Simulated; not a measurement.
# BH12NSi4: one molecule under many settings

How do the results and run time of BH12NSi4 respond when the settings are drawn wide?

Method: the settings change from run to run; program: unnamed code, Gaussian basis.

1 further run of the same task is left out (it didn't finish). Runs told in other sessions of the task aren't counted.

### Step 1. The geometry

The structure was relaxed beforehand with PBE0-D4 in a triple-zeta def2 set.

SMILES `BN([SiH2][SiH3])[SiH2][SiH3]`, 18 atoms, charge 0, spin multiplicity 1.

Atoms are counted from 1 here; the program's logs count them from 0.

Bond lengths: B1–N2 1.405 Å, B1–H7 1.201 Å, B1–H8 1.201 Å, N2–Si3 1.764 Å, N2–Si5 1.759 Å, Si3–Si4 2.341 Å, Si3–H9 1.490 Å, Si3–H10 1.486 Å, Si4–H11 1.488 Å, Si4–H12 1.488 Å, Si4–H13 1.488 Å, Si5–Si6 2.339 Å, Si5–H14 1.491 Å, Si5–H15 1.490 Å, Si6–H16 1.486 Å, Si6–H17 1.486 Å, Si6–H18 1.490 Å. Angles: N2–B1–H7 119.6°, N2–B1–H8 120.4°, H7–B1–H8 119.9°, B1–N2–Si3 118.5°, B1–N2–Si5 122.5°, Si3–N2–Si5 119.0°, N2–Si3–Si4 110.3°, N2–Si3–H9 107.1°, N2–Si3–H10 109.6°, Si4–Si3–H9 109.9°, Si4–Si3–H10 111.3°, H9–Si3–H10 108.6°, Si3–Si4–H11 109.6°, Si3–Si4–H12 110.0°, Si3–Si4–H13 110.6°, H11–Si4–H12 108.7°, H11–Si4–H13 108.9°, H12–Si4–H13 109.0° and more.

### Step 2. B2PLYP/def2-mTZVPP

Contents of in.yaml:

```yaml
crystal:
  periodic: [false, false, false]
  atoms:
    - {symbol: B, position_ang: [0.288195, -0.075686, -1.661805]}
    - {symbol: N, position_ang: [-0.405110, -0.154983, -0.441830]}
    - {symbol: Si, position_ang: [-0.818347, -1.749840, 0.189407]}
    - {symbol: Si, position_ang: [1.066815, -2.763343, 1.136720]}
    - {symbol: Si, position_ang: [-0.835393, 1.271192, 0.493706]}
    - {symbol: Si, position_ang: [0.100566, 3.218508, -0.401778]}
    - {symbol: H, position_ang: [0.567516, -1.083750, -2.252665]}
    - {symbol: H, position_ang: [0.603401, 0.990807, -2.114203]}
    - {symbol: H, position_ang: [-1.863655, -1.550577, 1.232392]}
    - {symbol: H, position_ang: [-1.389882, -2.583350, -0.899748]}
    - {symbol: H, position_ang: [1.604841, -1.900184, 2.222931]}
    - {symbol: H, position_ang: [2.121392, -2.941959, 0.102817]}
    - {symbol: H, position_ang: [0.715607, -4.092789, 1.706050]}
    - {symbol: H, position_ang: [-0.358170, 1.070933, 1.891968]}
    - {symbol: H, position_ang: [-2.319303, 1.384804, 0.561193]}
    - {symbol: H, position_ang: [1.580355, 3.109303, -0.488025]}
    - {symbol: H, position_ang: [-0.453331, 3.525637, -1.745847]}
    - {symbol: H, position_ang: [-0.243096, 4.336775, 0.520518]}
basis:
  gaussian: {orbitals: def2-mTZVPP}
hamiltonian: {xc: {name: B2PLYP}}
```

On the command line:

```
> dft run in.yaml --threads 4 --pin off --events-out ev --progress --plain --max-ram 11315MiB
```

What it wrote:

```text
Functional definition: B2PLYP
  name "B2PLYP"
  cite "Grimme, J. Chem. Phys. 124, 034108 (2006) doi:10.1063/1.2148954"
  cite "Becke, Phys. Rev. A 38, 3098 (1988) doi:10.1103/PhysRevA.38.3098"
  cite "Lee, Yang & Parr, Phys. Rev. B 37, 785 (1988) doi:10.1103/PhysRevB.37.785"
  parameter a = 0.53
  parameter c = 0.27
  exchange = (1 - a)*b88_x + a*exact_x
  correlation = (1 - c)*lyp_c + c*(mp2_os + mp2_ss)
1980 factors; integrals over basis functions are off by at most 1.2e-3 eV
mean field evaluation 1: about -33847.1012 eV, gradient 5.0e1 eV
mean field evaluation 2: about -33847.1098 eV, gradient 5.0e1 eV
mean field evaluation 4: about -33852.1537 eV, gradient 5.3e0 eV
mean field evaluation 8: about -33852.2230 eV, gradient 1.8e-1 eV
mean field evaluation 16: about -33852.2231 eV, gradient 2.5e-5 eV
mean field -33852.22308072 eV, -1244.0462523554 hartree, gradient 6.9e-6 eV, S^2 0.000000; 0 other end points of the search recorded, 0 dependent functions left out
22 core orbitals not correlated: weight in the atoms' cores, before any rotation towards them, 1.000 or more for the frozen orbitals, at most 0.000 for the correlated occupied ones
reference -33852.22333305 eV, -1244.0462616285 hartree; 18, 18 occupied and 171, 171 virtual orbitals, 1980 factors
second order -23.61252164 eV of doubles, -0.00000000 eV of singles
Total energy: -33858.59871389 eV, -1244.2805525530 hartree
```

Run time: 7.5 s. Hardware: 4 threads of Arm Neoverse V1, shared host.

### Step 3. HSE06/def2-SVPD

Edit in.yaml of step 2 so:

```diff
@@ -22,3 +22,4 @@
 basis:
-  gaussian: {orbitals: def2-mTZVPP}
-hamiltonian: {xc: {name: B2PLYP}}
+  gaussian: {orbitals: def2-SVPD}
+hamiltonian: {xc: {name: HSE06}}
+output: {forces: true}
```

Same command.

What it wrote, shortened:

```text
Functional definition: HSE06
  name "HSE06"
  cite "Heyd, Scuseria & Ernzerhof, J. Chem. Phys. 118, 8207 (2003) doi:10.1063/1.1564060"
  cite "Krukau, Vydrov, Izmaylov & Scuseria, J. Chem. Phys. 125, 224106 (2006) doi:10.1063/1.2404663"
  cite "Heyd & Scuseria, J. Chem. Phys. 120, 7274 (2004) doi:10.1063/1.1668634"
  cite "Ernzerhof & Perdew, J. Chem. Phys. 109, 3313 (1998) doi:10.1063/1.476928"
  cite "Perdew, Burke & Ernzerhof, Phys. Rev. Lett. 77, 3865 (1996) doi:10.1103/PhysRevLett.77.3865"
  parent pbe
[...]
  # The whole range is PBE's own exchange, as in plane waves. The composition of these papers is wPBEh.
[...]
2082 factors; their error is unknown
304 factors; integrals over basis functions are off by at most 3.2e-7 eV
[...]
Atom 8 at    -1.863655    -1.550577     1.232392 Å, force    -0.094793     0.013199     0.096819 eV/Å
Atom 9 at    -1.389882    -2.583350    -0.899748 Å, force    -0.052498    -0.082882    -0.099639 eV/Å
Atom 10 at     1.604841    -1.900184     2.222931 Å, force     0.048870     0.072769     0.096222 eV/Å
Atom 11 at     2.121392    -2.941959     0.102817 Å, force     0.092040    -0.016676    -0.089099 eV/Å
Atom 12 at     0.715607    -4.092789     1.706050 Å, force    -0.028251    -0.114578     0.049047 eV/Å
Atom 13 at    -0.358170     1.070933     1.891968 Å, force     0.038913    -0.013352     0.134626 eV/Å
Atom 14 at    -2.319303     1.384804     0.561193 Å, force    -0.141175     0.009997     0.011689 eV/Å
Atom 15 at     1.580355     3.109303    -0.488025 Å, force     0.131936    -0.012083    -0.008320 eV/Å
Atom 16 at    -0.453331     3.525637    -1.745847 Å, force    -0.049933     0.025927    -0.120912 eV/Å
Atom 17 at    -0.243096     4.336775     0.520518 Å, force    -0.027643     0.094146     0.075388 eV/Å
Dipole moment:    -0.069858    -0.035069     0.114609 e Å
```

Wall time 9.5 s (4 threads of Arm Neoverse V1, shared host); peak memory 1 GiB.

Largest force 0.412 eV/Å, dipole 0.67 D.

### Step 4. PBE-QIDH/aug-cc-pVTZ

Edit in.yaml of step 3 so:

```diff
@@ -22,4 +22,4 @@
 basis:
-  gaussian: {orbitals: def2-SVPD}
-hamiltonian: {xc: {name: HSE06}}
+  gaussian: {orbitals: aug-cc-pVTZ}
+hamiltonian: {xc: {name: PBE-QIDH}}
 output: {forces: true}
```

The command is unchanged.

What it wrote, shortened:

```text
Functional definition: PBE-QIDH
  name "PBE-QIDH"
  cite "Brémond, Sancho-García, Pérez-Jiménez & Adamo, J. Chem. Phys. 141, 031101 (2014) doi:10.1063/1.4890314"
  cite "Perdew, Burke & Ernzerhof, Phys. Rev. Lett. 77, 3865 (1996) doi:10.1103/PhysRevLett.77.3865"
[...]
3132 factors; integrals over basis functions are off by at most 1.5e-3 eV
[...]
mean field -33841.61613711 eV, -1243.6564543676 hartree, gradient 9.2e-6 eV, S^2 0.000000; 0 other end points of the search recorded, 0 dependent functions left out
22 core orbitals not correlated: weight in the atoms' cores, before any rotation towards them, 1.000 or more for the frozen orbitals, at most 0.000 for the correlated occupied ones
reference -33841.61616525 eV, -1243.6564554016 hartree; 18, 18 occupied and 528, 528 virtual orbitals, 3132 factors
second order -25.86633966 eV of doubles, -0.00000000 eV of singles
[...]
Atom 8 at    -1.863655    -1.550577     1.232392 Å, force     0.060923    -0.003555    -0.062811 eV/Å
Atom 9 at    -1.389882    -2.583350    -0.899748 Å, force     0.036591     0.050551     0.067424 eV/Å
Atom 10 at     1.604841    -1.900184     2.222931 Å, force    -0.035862    -0.056213    -0.070282 eV/Å
Atom 11 at     2.121392    -2.941959     0.102817 Å, force    -0.069572     0.011919     0.067184 eV/Å
Atom 12 at     0.715607    -4.092789     1.706050 Å, force     0.026011     0.086793    -0.036781 eV/Å
Atom 13 at    -0.358170     1.070933     1.891968 Å, force    -0.030408     0.007734    -0.080503 eV/Å
Atom 14 at    -2.319303     1.384804     0.561193 Å, force     0.089659    -0.008972    -0.001406 eV/Å
Atom 15 at     1.580355     3.109303    -0.488025 Å, force    -0.098823     0.004267     0.004051 eV/Å
Atom 16 at    -0.453331     3.525637    -1.745847 Å, force     0.037902    -0.024664     0.088469 eV/Å
Atom 17 at    -0.243096     4.336775     0.520518 Å, force     0.024811    -0.068146    -0.061656 eV/Å
Dipole moment:    -0.067090    -0.036254     0.102918 e Å
```

Run time: 2.9 min. Hardware: 4 threads of Arm Neoverse V1, shared host; peak memory 5.2 GiB.

Largest force 0.143 eV/Å, dipole 0.62 D.

### Step 5. RPBE/pcseg-2

Set apart from the defaults: atoms shaken by 0.15 Å, D3(BJ) dispersion, the search for lower states set to light.

Contents of in.yaml:

```yaml
crystal:
  periodic: [false, false, false]
  atoms:
    - {symbol: B, position_ang: [0.438148, 0.002870, -1.644459]}
    - {symbol: N, position_ang: [-0.233490, -0.220740, -0.404429]}
    - {symbol: Si, position_ang: [-0.929508, -1.793155, 0.402811]}
    - {symbol: Si, position_ang: [1.072280, -2.680593, 1.178672]}
    - {symbol: Si, position_ang: [-0.817451, 1.542306, 0.406440]}
    - {symbol: Si, position_ang: [-0.024173, 3.446358, -0.390778]}
    - {symbol: H, position_ang: [0.687691, -0.992279, -2.033479]}
    - {symbol: H, position_ang: [0.784552, 1.086515, -2.154451]}
    - {symbol: H, position_ang: [-1.814955, -1.565721, 1.318267]}
    - {symbol: H, position_ang: [-1.357270, -2.450599, -1.139525]}
    - {symbol: H, position_ang: [1.591842, -1.807577, 2.361935]}
    - {symbol: H, position_ang: [2.258069, -3.044701, 0.161250]}
    - {symbol: H, position_ang: [0.675290, -4.167882, 1.547199]}
    - {symbol: H, position_ang: [-0.341227, 1.118876, 1.932900]}
    - {symbol: H, position_ang: [-2.262033, 1.352107, 0.387299]}
    - {symbol: H, position_ang: [1.500413, 3.062284, -0.508531]}
    - {symbol: H, position_ang: [-0.533200, 3.500076, -1.612318]}
    - {symbol: H, position_ang: [-0.233683, 4.419237, 0.480110]}
basis:
  gaussian: {orbitals: pcseg-2}
hamiltonian: {xc: {name: RPBE}, dispersion: d3bj}
scf: {lower_state_search: light}
output: {forces: true}
```

Launched as before.

What it wrote, shortened:

```text
Functional definition: RPBE
  name "RPBE"
  cite "Hammer, Hansen & Nørskov, Phys. Rev. B 59, 7413 (1999) doi:10.1103/PhysRevB.59.7413"
  cite "Perdew, Burke & Ernzerhof, Phys. Rev. Lett. 77, 3865 (1996) doi:10.1103/PhysRevLett.77.3865"
[...]
1986 factors; their error is unknown
[...]
mean field -33869.55575973 eV, -1244.6832165606 hartree, gradient 3.7e-5 eV, S^2 0.000000; 0 other end points of the search recorded, 0 dependent functions left out
[...]
reference -33869.55584444 eV, -1244.6832196736 hartree; 40, 40 occupied and 324, 324 virtual orbitals, 1986 factors
Total energy: -33872.37346866 eV, -1244.7867654540 hartree
Atom 0 at     0.438148     0.002870    -1.644459 Å, force    -0.804453     1.376140     1.994856 eV/Å
Atom 1 at    -0.233490    -0.220740    -0.404429 Å, force    -1.437115     3.270164     1.218706 eV/Å
[...]
Atom 8 at    -1.814955    -1.565721     1.318267 Å, force    -3.809301     0.962642     3.551400 eV/Å
Atom 9 at    -1.357270    -2.450599    -1.139525 Å, force     0.056826     0.238434     2.154505 eV/Å
Atom 10 at     1.591842    -1.807577     2.361935 Å, force    -0.254595    -0.625339    -0.599462 eV/Å
Atom 11 at     2.258069    -3.044701     0.161250 Å, force    -1.067347     0.770928     0.657425 eV/Å
Atom 12 at     0.675290    -4.167882     1.547199 Å, force     0.311811     0.962935     0.280983 eV/Å
Atom 13 at    -0.341227     1.118876     1.932900 Å, force    -0.553292     0.897742    -1.308702 eV/Å
Atom 14 at    -2.262033     1.352107     0.387299 Å, force    -0.843166     0.221997     0.047914 eV/Å
Atom 15 at     1.500413     3.062284    -0.508531 Å, force    -0.987573     0.552372     0.098530 eV/Å
Atom 16 at    -0.533200     3.500076    -1.612318 Å, force    -1.647517     0.683079    -3.859798 eV/Å
Atom 17 at    -0.233683     4.419237     0.480110 Å, force    -0.768759     3.285050     2.618629 eV/Å
Dipole moment:    -0.306587     0.442780     0.243352 e Å
```

Run time: 6.5 s. Hardware: 4 threads of Arm Neoverse V1, shared host.

Largest force 9.106 eV/Å, dipole 2.84 D.

### Step 6. BHLYP/def2-SVPD

This run has multiplicity 3, restricted open-shell orbitals, a grid of angular degree 11.

Contents of in.yaml:

```yaml
crystal:
  periodic: [false, false, false]
  atoms:
    - {symbol: B, position_ang: [0.288195, -0.075686, -1.661805]}
    - {symbol: N, position_ang: [-0.405110, -0.154983, -0.441830]}
    - {symbol: Si, position_ang: [-0.818347, -1.749840, 0.189407]}
    - {symbol: Si, position_ang: [1.066815, -2.763343, 1.136720]}
    - {symbol: Si, position_ang: [-0.835393, 1.271192, 0.493706]}
    - {symbol: Si, position_ang: [0.100566, 3.218508, -0.401778]}
    - {symbol: H, position_ang: [0.567516, -1.083750, -2.252665]}
    - {symbol: H, position_ang: [0.603401, 0.990807, -2.114203]}
    - {symbol: H, position_ang: [-1.863655, -1.550577, 1.232392]}
    - {symbol: H, position_ang: [-1.389882, -2.583350, -0.899748]}
    - {symbol: H, position_ang: [1.604841, -1.900184, 2.222931]}
    - {symbol: H, position_ang: [2.121392, -2.941959, 0.102817]}
    - {symbol: H, position_ang: [0.715607, -4.092789, 1.706050]}
    - {symbol: H, position_ang: [-0.358170, 1.070933, 1.891968]}
    - {symbol: H, position_ang: [-2.319303, 1.384804, 0.561193]}
    - {symbol: H, position_ang: [1.580355, 3.109303, -0.488025]}
    - {symbol: H, position_ang: [-0.453331, 3.525637, -1.745847]}
    - {symbol: H, position_ang: [-0.243096, 4.336775, 0.520518]}
basis:
  gaussian: {orbitals: def2-SVPD, final_grid: {core_spheres: 5, valence_spheres: 4, degree: 11}}
magnetization: {spin_polarized: false, initial_magnetization: 2}
hamiltonian: {xc: {name: BHLYP}}
```

Launched as before.

What it wrote, shortened:

```text
Functional definition: BHLYP
  name "BHLYP"
  cite "Becke, J. Chem. Phys. 98, 1372 (1993) doi:10.1063/1.464304"
  cite "Becke, Phys. Rev. A 38, 3098 (1988) doi:10.1103/PhysRevA.38.3098"
  cite "Lee, Yang & Parr, Phys. Rev. B 37, 785 (1988) doi:10.1103/PhysRevB.37.785"
[...]
2219 factors; their error is unknown
[...]
mean field -33854.90072996 eV, -1244.1446541501 hartree, gradient 7.8e-6 eV, S^2 2.000000; 8 other end points of the search recorded, 0 dependent functions left out
reference -33854.90102308 eV, -1244.1446649220 hartree; 41, 39 occupied and 191, 193 virtual orbitals, 2219 factors
Total energy: -33854.90102308 eV, -1244.1446649220 hartree
```

Run time: 62 s. Hardware: 4 threads of Arm Neoverse V1, shared host; peak memory 1.7 GiB.

[end of part 1 of 2]
